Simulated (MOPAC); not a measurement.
# C10H8O (2-naphthol) at PM3

Aim: the adiabatic ionisation energy of C10H8O (2-naphthol) at PM3, from 2 runs. 

Program for the calculation: MOPAC 23.2.5.

3 further runs of the same task are left out: 3 set aside as unsound or not needed.

**What was measured.**

From CRC Handbook of Chemistry and Physics, for the gas at 298.15 K: heat of formation -7.1 kcal/mol.

The runs below are set against these values where they give the same quantity.

### Step 1. Starting point

The species is C10H8O (19 atoms), meant as a singlet with charge 0. SMILES: `Oc1ccc2ccccc2c1`. All atoms were displaced at random from a relaxed shape. The run starts from this shape.

Some bond lengths: O1–C2 1.362 Å, C2–C3 1.447 Å, C3–C4 1.330 Å, C4–C5 1.397 Å, C5–C6 1.390 Å, C6–C7 1.363 Å, C7–C8 1.427 Å, C8–C9 1.351 Å, C5–C10 1.437 Å, C9–C10 1.409 Å, C2–C11 1.362 Å, C10–C11 1.412 Å, O1–H12 0.943 Å, C3–H13 1.098 Å, C4–H14 1.081 Å, C6–H15 1.082 Å. Some angles: O1–C2–C3 120.5°, O1–C2–C11 120.0°, C3–C2–C11 119.4°, C2–C3–C4 120.2°, C3–C4–C5 122.8°, C4–C5–C6 124.3°, C4–C5–C10 117.3°, C6–C5–C10 118.3°, C5–C6–C7 122.6°, C6–C7–C8 119.2°.

### Step 2. A structure relaxation at PM3

Contents of run.mop:

```
PM3 GNORM=0.02 CYCLES=300 GRADIENTS DISP CHARGE=0 EF PRECISE AUX(PRECISION=6) T=10M THREADS=1
2-naphthol

O      3.487432     0.431032     0.847102
C      2.228658     0.282023     0.348732
C      1.983353     0.389175    -1.073490
C      0.752417     0.238947    -1.554024
C     -0.356108     0.005182    -0.736586
C     -1.659176    -0.130814    -1.202346
C     -2.714624    -0.361633    -0.371835
C     -2.489187    -0.447820     1.034182
C     -1.235309    -0.307283     1.516387
C     -0.124453    -0.085674     0.678565
C      1.185302     0.043332     1.191425
H      4.111039     0.572452     0.154678
H      2.854159     0.568055    -1.717558
H      0.560217     0.327659    -2.614321
H     -1.833979    -0.045783    -2.266806
H     -3.708863    -0.445793    -0.718177
H     -3.323551    -0.627835     1.679208
H     -1.056552    -0.383944     2.602330
H      1.347876     0.009236     2.260516
```

Command:

```bash
mopac run.mop
```

run.out:

```text
MOPAC v23.2.5
PM3 CALCULATION RESULTS

 *  PM3        - The PM3 Hamiltonian to be used
 *
 *
 *
 *                 CHARGE ON SYSTEM = 0
 *
 *
 *
 *  PRECISE    - TIGHTER CRITERIA TO BE USED
 *  EF         - USE EF ROUTINE FOR MINIMUM SEARCH
 *  THREADS=1  - MULTI-THREADING NOT USED
 *  CYCLES=    - DO A MAXIMUM OF 300 STEPS
 *  GNORM      - EXIT WHEN GRADIENT NORM DROPS BELOW 0.020
 *  AUX        - OUTPUT AUXILIARY INFORMATION
 *  GRADIENTS  - ALL GRADIENTS TO BE PRINTED
 *  DISP       - PRINT DISPERSION AND HYDROGEN BOND ENERGIES
PM3 GNORM=0.02 CYCLES=300 GRADIENTS DISP CHARGE=0 EF PRECISE AUX(PRECISION=6) T=10M THREADS=1
 2-naphthol

   ATOM   CHEMICAL          X               Y               Z
  NUMBER   SYMBOL      (ANGSTROMS)     (ANGSTROMS)     (ANGSTROMS)

     1       O          3.48743200  *   0.43103200  *   0.84710200  *
     2       C          2.22865800  *   0.28202300  *   0.34873200  *
     3       C          1.98335300  *   0.38917500  *  -1.07349000  *
     4       C          0.75241700  *   0.23894700  *  -1.55402400  *
     5       C         -0.35610800  *   0.00518200  *  -0.73658600  *
     6       C         -1.65917600  *  -0.13081400  *  -1.20234600  *
     7       C         -2.71462400  *  -0.36163300  *  -0.37183500  *
     8       C         -2.48918700  *  -0.44782000  *   1.03418200  *
     9       C         -1.23530900  *  -0.30728300  *   1.51638700  *
    10       C         -0.12445300  *  -0.08567400  *   0.67856500  *
    11       C          1.18530200  *   0.04333200  *   1.19142500  *
    12       H          4.11103900  *   0.57245200  *   0.15467800  *
    13       H          2.85415900  *   0.56805500  *  -1.71755800  *
    14       H          0.56021700  *   0.32765900  *  -2.61432100  *
    15       H         -1.83397900  *  -0.04578300  *  -2.26680600  *
    16       H         -3.70886300  *  -0.44579300  *  -0.71817700  *
    17       H         -3.32355100  *  -0.62783500  *   1.67920800  *
    18       H         -1.05655200  *  -0.38394400  *   2.60233000  *
    19       H          1.34787600  *   0.00923600  *   2.26051600  *

          CARTESIAN COORDINATES

    NO.       ATOM           X           Y           Z

     1         O          3.4874      0.4310      0.8471
     2         C          2.2287      0.2820      0.3487
     3         C          1.9834      0.3892     -1.0735
     4         C          0.7524      0.2389     -1.5540
     5         C         -0.3561      0.0052     -0.7366
     6         C         -1.6592     -0.1308     -1.2023
     7         C         -2.7146     -0.3616     -0.3718
     8         C         -2.4892     -0.4478      1.0342
     9         C         -1.2353     -0.3073      1.5164
    10         C         -0.1245     -0.0857      0.6786
    11         C          1.1853      0.0433      1.1914
    12         H          4.1110      0.5725      0.1547
    13         H          2.8542      0.5681     -1.7176
    14         H          0.5602      0.3277     -2.6143
    15         H         -1.8340     -0.0458     -2.2668
    16         H         -3.7089     -0.4458     -0.7182
    17         H         -3.3236     -0.6278      1.6792
    18         H         -1.0566     -0.3839      2.6023
    19         H          1.3479      0.0092      2.2605

           Empirical Formula: C10 H8 O  =    19 atoms

      MOLECULAR POINT GROUP   :   Cs

      RHF CALCULATION, NO. OF DOUBLY OCCUPIED LEVELS = 27

          Geometry optimization using EF

          DIAGONAL MATRIX USED AS START HESSIAN

 CYCLE:     1 TIME:   0.008 TIME LEFT: 10.00M  GRAD.:   151.616 HEAT:  1.158373
 CYCLE:     2 TIME:   0.016 TIME LEFT: 10.00M  GRAD.:    45.284 HEAT: -2.687203
 CYCLE:     3 TIME:   0.008 TIME LEFT: 10.00M  GRAD.:    58.112 HEAT: -3.383693
 CYCLE:     4 TIME:   0.008 TIME LEFT: 10.00M  GRAD.:    30.296 HEAT: -4.061533
 CYCLE:     5 TIME:   0.008 TIME LEFT: 10.00M  GRAD.:    26.098 HEAT: -4.136905
 CYCLE:     6 TIME:   0.008 TIME LEFT: 10.00M  GRAD.:    12.191 HEAT: -4.271427
 CYCLE:     7 TIME:   0.016 TIME LEFT: 10.00M  GRAD.:     8.825 HEAT: -4.301563
 CYCLE:     8 TIME:   0.000 TIME LEFT: 10.00M  GRAD.:    10.949 HEAT: -4.306361
 CYCLE:     9 TIME:   0.008 TIME LEFT: 10.00M  GRAD.:     9.967 HEAT: -4.322862
 CYCLE:    10 TIME:   0.008 TIME LEFT: 10.00M  GRAD.:     4.956 HEAT: -4.337087
 CYCLE:    11 TIME:   0.008 TIME LEFT: 10.00M  GRAD.:     2.761 HEAT: -4.343110
 CYCLE:    12 TIME:   0.008 TIME LEFT: 10.00M  GRAD.:     4.678 HEAT: -4.344802
 CYCLE:    13 TIME:   0.008 TIME LEFT: 10.00M  GRAD.:     3.858 HEAT: -4.348413
 CYCLE:    14 TIME:   0.008 TIME LEFT: 10.00M  GRAD.:     6.118 HEAT: -4.346381
 CYCLE:    15 TIME:   0.008 TIME LEFT: 10.00M  GRAD.:     4.987 HEAT: -4.350554
 CYCLE:    16 TIME:   0.008 TIME LEFT: 10.00M  GRAD.:     2.135 HEAT: -4.354958
 CYCLE:    17 TIME:   0.008 TIME LEFT: 10.00M  GRAD.:     5.493 HEAT: -4.351286
 CYCLE:    18 TIME:   0.000 TIME LEFT: 10.00M  GRAD.:     4.610 HEAT: -4.354016
 CYCLE:    19 TIME:   0.016 TIME LEFT: 10.00M  GRAD.:     4.781 HEAT: -4.354305
 CYCLE:    20 TIME:   0.000 TIME LEFT: 10.00M  GRAD.:     3.913 HEAT: -4.355063
 CYCLE:    21 TIME:   0.008 TIME LEFT: 10.00M  GRAD.:     4.724 HEAT: -4.355056
 CYCLE:    22 TIME:   0.008 TIME LEFT: 10.00M  GRAD.:     4.702 HEAT: -4.353072
 CYCLE:    23 TIME:   0.000 TIME LEFT: 10.00M  GRAD.:     2.697 HEAT: -4.357926
 CYCLE:    24 TIME:   0.008 TIME LEFT: 10.00M  GRAD.:     1.994 HEAT: -4.358682
 CYCLE:    25 TIME:   0.008 TIME LEFT: 10.00M  GRAD.:     1.205 HEAT: -4.359531
 CYCLE:    26 TIME:   0.000 TIME LEFT: 10.00M  GRAD.:     1.296 HEAT: -4.359581
 CYCLE:    27 TIME:   0.008 TIME LEFT: 10.00M  GRAD.:     0.630 HEAT: -4.360017
 CYCLE:    28 TIME:   0.000 TIME LEFT: 10.00M  GRAD.:     0.565 HEAT: -4.360120
 CYCLE:    29 TIME:   0.008 TIME LEFT: 10.00M  GRAD.:     0.352 HEAT: -4.360260
 CYCLE:    30 TIME:   0.008 TIME LEFT: 10.00M  GRAD.:     0.343 HEAT: -4.360360
 CYCLE:    31 TIME:   0.000 TIME LEFT: 10.00M  GRAD.:     0.265 HEAT: -4.360410
 CYCLE:    32 TIME:   0.008 TIME LEFT: 10.00M  GRAD.:     0.124 HEAT: -4.360435
 CYCLE:    33 TIME:   0.000 TIME LEFT: 10.00M  GRAD.:     0.108 HEAT: -4.360449
 CYCLE:    34 TIME:   0.008 TIME LEFT: 10.00M  GRAD.:     0.174 HEAT: -4.360485
 CYCLE:    35 TIME:   0.008 TIME LEFT: 10.00M  GRAD.:     0.207 HEAT: -4.360504
 CYCLE:    36 TIME:   0.000 TIME LEFT: 10.00M  GRAD.:     0.082 HEAT: -4.360520
 CYCLE:    37 TIME:   0.008 TIME LEFT: 10.00M  GRAD.:     0.103 HEAT: -4.360533
 CYCLE:    38 TIME:   0.000 TIME LEFT: 10.00M  GRAD.:     0.079 HEAT: -4.360543
 CYCLE:    39 TIME:   0.008 TIME LEFT: 10.00M  GRAD.:     0.065 HEAT: -4.360557
 CYCLE:    40 TIME:   0.008 TIME LEFT: 10.00M  GRAD.:     0.049 HEAT: -4.360561
 CYCLE:    41 TIME:   0.000 TIME LEFT: 10.00M  GRAD.:     0.152 HEAT: -4.360564
 CYCLE:    42 TIME:   0.008 TIME LEFT: 10.00M  GRAD.:     0.050 HEAT: -4.360571
 CYCLE:    43 TIME:   0.000 TIME LEFT: 10.00M  GRAD.:     0.028 HEAT: -4.360574
 CYCLE:    44 TIME:   0.008 TIME LEFT: 10.00M  GRAD.:     0.027 HEAT: -4.360577
 CYCLE:    45 TIME:   0.000 TIME LEFT: 10.00M  GRAD.:     0.037 HEAT: -4.360582
 CYCLE:    46 TIME:   0.008 TIME LEFT: 10.00M  GRAD.:     0.027 HEAT: -4.360584
 CYCLE:    47 TIME:   0.008 TIME LEFT: 10.00M  GRAD.:     0.122 HEAT: -4.360581
 CYCLE:    48 TIME:   0.000 TIME LEFT: 10.00M  GRAD.:     1.419 HEAT: -4.355695
 CYCLE:    49 TIME:   0.008 TIME LEFT: 10.00M  GRAD.:     0.040 HEAT: -4.360589
 CYCLE:    50 TIME:   0.008 TIME LEFT:  9.99M  GRAD.:     0.041 HEAT: -4.360591
 CYCLE:    51 TIME:   0.000 TIME LEFT:  9.99M  GRAD.:     0.022 HEAT: -4.360592
 CYCLE:    52 TIME:   0.008 TIME LEFT:  9.99M  GRAD.:     0.015 HEAT: -4.360593

     GRADIENT =  0.01486 IS LESS THAN CUTOFF =  0.02000

 -------------------------------------------------------------------------------
 PM3 GNORM=0.02 CYCLES=300 GRADIENTS DISP CHARGE=0 EF PRECISE AUX(PRECISION=6) T=10M THREADS=1
 2-naphthol

     GEOMETRY OPTIMISED USING EIGENVECTOR FOLLOWING (EF).
     SCF FIELD WAS ACHIEVED

                              PM3 CALCULATION

          FINAL HEAT OF FORMATION =         -4.36059 KCAL/MOL =     -18.24472 KJ/MOL

          TOTAL ENERGY            =     -36924.07715 KCAL/MOL = ELECTRONIC ENERGY + CORE-CORE REPULSION
          ENERGY OF ATOMS         =      36919.71656 KCAL/MOL
                              SUM =         -4.36059 KCAL/MOL
          DISPERSION ENERGY       =          0.00000 KCAL/MOL
                              SUM =         -4.36059 KCAL/MOL = FINAL HEAT OF FORMATION

          TOTAL ENERGY            =      -1601.17953 EV
          ELECTRONIC ENERGY       =      -8070.23206 EV
          CORE-CORE REPULSION     =       6469.05253 EV
          COSMO AREA              =        175.12 SQUARE ANGSTROMS
          COSMO VOLUME            =        175.63 CUBIC ANGSTROMS

          GRADIENT NORM           =          0.01486          =       0.00341 PER ATOM
          IONIZATION POTENTIAL    =          8.654030 EV
          HOMO LUMO ENERGIES (EV) =         -8.654 -0.444
          NO. OF FILLED LEVELS    =         27
          MOLECULAR WEIGHT        =        144.1726         POINT GROUP:  Cs

          MOLECULAR DIMENSIONS (Angstroms)

            Atom       Atom       Distance
            H    16    H    12     7.94952
            H    18    H    14     5.46298
            H    18    O     1     0.00079

          SCF CALCULATIONS        =         67

          WALL-CLOCK TIME         =      0.320 SECONDS
          COMPUTATION TIME        =      0.321 SECONDS

       FINAL  POINT  AND  DERIVATIVES

   PARAMETER     ATOM    TYPE            VALUE        GRADIENT
      1          1  O    CARTESIAN X     3.478022      0.004763  KCAL/ANGSTROM
      2          1  O    CARTESIAN Y     0.418684      0.002022  KCAL/ANGSTROM
      3          1  O    CARTESIAN Z     0.874068      0.002322  KCAL/ANGSTROM
      4          2  C    CARTESIAN X     2.231165     -0.002605  KCAL/ANGSTROM
      5          2  C    CARTESIAN Y     0.289604     -0.001574  KCAL/ANGSTROM
      6          2  C    CARTESIAN Z     0.322064     -0.000522  KCAL/ANGSTROM
      7          3  C    CARTESIAN X     2.014761      0.001148  KCAL/ANGSTROM
      8          3  C    CARTESIAN Y     0.385184     -0.000466  KCAL/ANGSTROM
      9          3  C    CARTESIAN Z    -1.082816      0.000754  KCAL/ANGSTROM
     10          4  C    CARTESIAN X     0.748468     -0.001303  KCAL/ANGSTROM
     11          4  C    CARTESIAN Y     0.248612     -0.000560  KCAL/ANGSTROM
     12          4  C    CARTESIAN Z    -1.580053      0.000735  KCAL/ANGSTROM
     13          5  C    CARTESIAN X    -0.350169      0.002052  KCAL/ANGSTROM
     14          5  C    CARTESIAN Y     0.012912     -0.003909  KCAL/ANGSTROM
     15          5  C    CARTESIAN Z    -0.710389     -0.000467  KCAL/ANGSTROM
     16          6  C    CARTESIAN X    -1.670624     -0.000582  KCAL/ANGSTROM
     17          6  C    CARTESIAN Y    -0.130382      0.001474  KCAL/ANGSTROM
     18          6  C    CARTESIAN Z    -1.215511     -0.000842  KCAL/ANGSTROM
     19          7  C    CARTESIAN X    -2.715462     -0.001399  KCAL/ANGSTROM
     20          7  C    CARTESIAN Y    -0.357036      0.002769  KCAL/ANGSTROM
     21          7  C    CARTESIAN Z    -0.361665     -0.001867  KCAL/ANGSTROM
     22          8  C    CARTESIAN X    -2.492652      0.001083  KCAL/ANGSTROM
     23          8  C    CARTESIAN Y    -0.451205      0.000479  KCAL/ANGSTROM
     24          8  C    CARTESIAN Z     1.032386      0.001254  KCAL/ANGSTROM
     25          9  C    CARTESIAN X    -1.231201     -0.001825  KCAL/ANGSTROM
     26          9  C    CARTESIAN Y    -0.316888     -0.004113  KCAL/ANGSTROM
     27          9  C    CARTESIAN Z     1.544525      0.000427  KCAL/ANGSTROM
     28         10  C    CARTESIAN X    -0.127050     -0.000083  KCAL/ANGSTROM
     29         10  C    CARTESIAN Y    -0.080589      0.003163  KCAL/ANGSTROM
     30         10  C    CARTESIAN Z     0.679498     -0.000458  KCAL/ANGSTROM
     31         11  C    CARTESIAN X     1.186903      0.001800  KCAL/ANGSTROM
     32         11  C    CARTESIAN Y     0.061288      0.000639  KCAL/ANGSTROM
     33         11  C    CARTESIAN Z     1.193837     -0.000425  KCAL/ANGSTROM
     34         12  H    CARTESIAN X     4.093639      0.002189  KCAL/ANGSTROM
     35         12  H    CARTESIAN Y     0.570558      0.002184  KCAL/ANGSTROM
     36         12  H    CARTESIAN Z     0.168022      0.000930  KCAL/ANGSTROM
     37         13  H    CARTESIAN X     2.860396     -0.000542  KCAL/ANGSTROM
     38         13  H    CARTESIAN Y     0.567006     -0.000418  KCAL/ANGSTROM
     39         13  H    CARTESIAN Z    -1.756455     -0.002140  KCAL/ANGSTROM
     40         14  H    CARTESIAN X     0.563603     -0.002115  KCAL/ANGSTROM
     41         14  H    CARTESIAN Y     0.319255     -0.002593  KCAL/ANGSTROM
     42         14  H    CARTESIAN Z    -2.658180     -0.000985  KCAL/ANGSTROM
     43         15  H    CARTESIAN X    -1.834575      0.000023  KCAL/ANGSTROM
     44         15  H    CARTESIAN Y    -0.056120      0.002310  KCAL/ANGSTROM
     45         15  H    CARTESIAN Z    -2.296457     -0.003173  KCAL/ANGSTROM
     46         16  H    CARTESIAN X    -3.734561     -0.002878  KCAL/ANGSTROM
     47         16  H    CARTESIAN Y    -0.468072      0.000681  KCAL/ANGSTROM
     48         16  H    CARTESIAN Z    -0.745996     -0.001815  KCAL/ANGSTROM
     49         17  H    CARTESIAN X    -3.345105     -0.001743  KCAL/ANGSTROM
     50         17  H    CARTESIAN Y    -0.633211     -0.002553  KCAL/ANGSTROM
     51         17  H    CARTESIAN Z     1.695098      0.002728  KCAL/ANGSTROM
     52         18  H    CARTESIAN X    -1.051200     -0.002150  KCAL/ANGSTROM
     53         18  H    CARTESIAN Y    -0.388601      0.000056  KCAL/ANGSTROM
     54         18  H    CARTESIAN Z     2.623114      0.001311  KCAL/ANGSTROM
     55         19  H    CARTESIAN X     1.355318      0.004166  KCAL/ANGSTROM
     56         19  H    CARTESIAN Y    -0.012075      0.000410  KCAL/ANGSTROM
     57         19  H    CARTESIAN Z     2.274814      0.002235  KCAL/ANGSTROM

   ATOM   CHEMICAL          X               Y               Z
  NUMBER   SYMBOL      (ANGSTROMS)     (ANGSTROMS)     (ANGSTROMS)

     1       O          3.47802214  *   0.41868446  *   0.87406777  *
     2       C          2.23116547  *   0.28960360  *   0.32206417  *
     3       C          2.01476099  *   0.38518424  *  -1.08281553  *
     4       C          0.74846841  *   0.24861223  *  -1.58005289  *
     5       C         -0.35016868  *   0.01291172  *  -0.71038852  *
     6       C         -1.67062357  *  -0.13038153  *  -1.21551130  *
     7       C         -2.71546167  *  -0.35703554  *  -0.36166507  *
     8       C         -2.49265228  *  -0.45120468  *   1.03238567  *
     9       C         -1.23120081  *  -0.31688824  *   1.54452549  *
    10       C         -0.12704984  *  -0.08058949  *   0.67949772  *
    11       C          1.18690281  *   0.06128838  *   1.19383709  *
    12       H          4.09363864  *   0.57055806  *   0.16802247  *
    13       H          2.86039592  *   0.56700561  *  -1.75645509  *
    14       H          0.56360321  *   0.31925519  *  -2.65817966  *
    15       H         -1.83457519  *  -0.05612003  *  -2.29645699  *
    16       H         -3.73456127  *  -0.46807217  *  -0.74599576  *
    17       H         -3.34510477  *  -0.63321064  *   1.69509768  *
    18       H         -1.05120034  *  -0.38860056  *   2.62311379  *
    19       H          1.35531827  *  -0.01207482  *   2.27481446  *

                             CARTESIAN COORDINATES

   1    O        3.478022143     0.418684459     0.874067771
   2    C        2.231165468     0.289603597     0.322064175
   3    C        2.014760993     0.385184239    -1.082815529
   4    C        0.748468409     0.248612230    -1.580052891
   5    C       -0.350168675     0.012911719    -0.710388524
   6    C       -1.670623566    -0.130381531    -1.215511299
   7    C       -2.715461666    -0.357035537    -0.361665072
   8    C       -2.492652279    -0.451204676     1.032385673
   9    C       -1.231200811    -0.316888241     1.544525488
  10    C       -0.127049837    -0.080589485     0.679497721
  11    C        1.186902811     0.061288376     1.193837092
  12    H        4.093638645     0.570558064     0.168022473
  13    H        2.860395916     0.567005605    -1.756455091
  14    H        0.563603206     0.319255192    -2.658179656
  15    H       -1.834575191    -0.056120029    -2.296456987
  16    H       -3.734561271    -0.468072175    -0.745995765
  17    H       -3.345104774    -0.633210636     1.695097682
  18    H       -1.051200343    -0.388600560     2.623113788
  19    H        1.355318271    -0.012074815     2.274814457

           Empirical Formula: C10 H8 O  =    19 atoms

      MOLECULAR POINT GROUP   :   Cs

                  EIGENVALUES
 -41.39746 -38.25313 -34.36906 -31.42420 -28.11610 -27.02837 -22.38238 -21.73256
 -21.46448 -18.93131 -17.76714 -17.66512 -16.36489 -15.41853 -15.17192 -14.89254
 -14.77671 -14.45114 -14.29397 -13.49653 -13.14111 -12.67232 -12.16506 -11.55816
 -10.60237  -9.31377  -8.65403  -0.44374   0.04676   1.05477   1.94459   2.65595
   3.07317   3.12194   3.18302   3.37176   3.44870   3.51711   3.63165   3.77657
   4.04571   4.25232   4.68947   4.69699   4.85102   5.16365   5.25117   5.43976
   5.76228   5.90257   6.37799   6.40213

              NET ATOMIC CHARGES AND DIPOLE CONTRIBUTIONS

  ATOM NO.   TYPE          CHARGE      No. of ELECS.   s-Pop       p-Pop
    1          O          -0.227273        6.2273     1.79379     4.43348
    2          C           0.093042        3.9070     1.16474     2.74222
    3          C          -0.174083        4.1741     1.18105     2.99303
    4          C          -0.046075        4.0461     1.17476     2.87131
    5          C          -0.071998        4.0720     1.16336     2.90864
    6          C          -0.076351        4.0764     1.17708     2.89928
    7          C          -0.112883        4.1129     1.17913     2.93375
    8          C          -0.090102        4.0901     1.17868     2.91143
    9          C          -0.099041        4.0990     1.17919     2.91985
   10          C           0.001700        3.9983     1.15898     2.83932
   11          C          -0.146462        4.1465     1.17344     2.97302
   12          H           0.196058        0.8039     0.80394
   13          H           0.108836        0.8912     0.89116
   14          H           0.103821        0.8962     0.89618
   15          H           0.103045        0.8970     0.89695
   16          H           0.103396        0.8966     0.89660
   17          H           0.101982        0.8980     0.89802
   18          H           0.107195        0.8928     0.89281
   19          H           0.125191        0.8748     0.87481
 DIPOLE           X         Y         Z       TOTAL
 POINT-CHG.    -0.112     0.050    -0.727     0.738
 HYBRID         0.315     0.101    -0.618     0.701
 SUM            0.203     0.150    -1.345     1.369

          ATOMIC ORBITAL ELECTRON POPULATIONS

     Atom    s        px        py        pz
    1  O   1.79379   1.15319   1.89786   1.38243
    2  C   1.16474   0.86556   0.96218   0.91447
    3  C   1.18105   0.98211   1.06939   0.94153
    4  C   1.17476   0.92719   0.96921   0.97490
    5  C   1.16336   0.94234   1.02817   0.93813
    6  C   1.17708   0.92893   0.99102   0.97932
    7  C   1.17913   0.97845   1.01015   0.94515
    8  C   1.17868   0.96612   0.99166   0.95364
    9  C   1.17919   0.93580   1.00533   0.97872
   10  C   1.15898   0.93428   0.97498   0.93006
   11  C   1.17344   0.92128   1.06263   0.98911
   12  H   0.80394
   13  H   0.89116
   14  H   0.89618
   15  H   0.89695
   16  H   0.89660
   17  H   0.89802
   18  H   0.89281
   19  H   0.87481

 *                    *
 * JOB ENDED NORMALLY *
 *                    *

 TOTAL JOB TIME:             0.33 SECONDS

 == MOPAC DONE ==
```

It took 0.34 s on 1 thread of Arm Neoverse V1, shared host.

Steps, from the record of the run:

| step | energy from the first frame kept (eV) | largest force (eV/Å) |
| --- | --- | --- |
| 0 | 0.0000 | 2.9849 |
| 3 | -0.2264 | 0.5658 |
| 6 | -0.2368 | 0.1638 |
| 9 | -0.2383 | 0.0867 |
| 12 | -0.2388 | 0.0647 |
| 15 | -0.2391 | 0.0446 |
| 18 | -0.2391 | 0.1011 |
| 21 | -0.2390 | 0.1047 |
| 24 | -0.2393 | 0.0202 |
| 27 | -0.2393 | 0.0139 |
| 30 | -0.2393 | 0.0049 |
| 33 | -0.2393 | 0.0035 |
| 36 | -0.2393 | 0.0024 |
| 39 | -0.2393 | 0.0011 |
| 42 | -0.2393 | 0.0007 |
| 45 | -0.2393 | 0.0005 |
| 48 | -0.2393 | 0.0011 |
| 51 | -0.2393 | 0.0002 |

After the run. Some bond lengths: O1–C2 1.370 Å, C2–C3 1.425 Å, C3–C4 1.367 Å, C4–C5 1.421 Å, C5–C6 1.421 Å, C6–C7 1.368 Å, C7–C8 1.415 Å, C8–C9 1.368 Å, C5–C10 1.411 Å, C9–C10 1.422 Å, C2–C11 1.379 Å, C10–C11 1.418 Å, O1–H12 0.949 Å, C3–H13 1.096 Å, C4–H14 1.096 Å, C6–H15 1.096 Å. Some angles: O1–C2–C3 122.0°, O1–C2–C11 116.7°, C3–C2–C11 121.3°, C2–C3–C4 119.5°, C3–C4–C5 120.7°, C4–C5–C6 121.2°, C4–C5–C10 119.5°, C6–C5–C10 119.4°, C5–C6–C7 120.3°, C6–C7–C8 120.4°.

(Continued in part 2 of 2.)
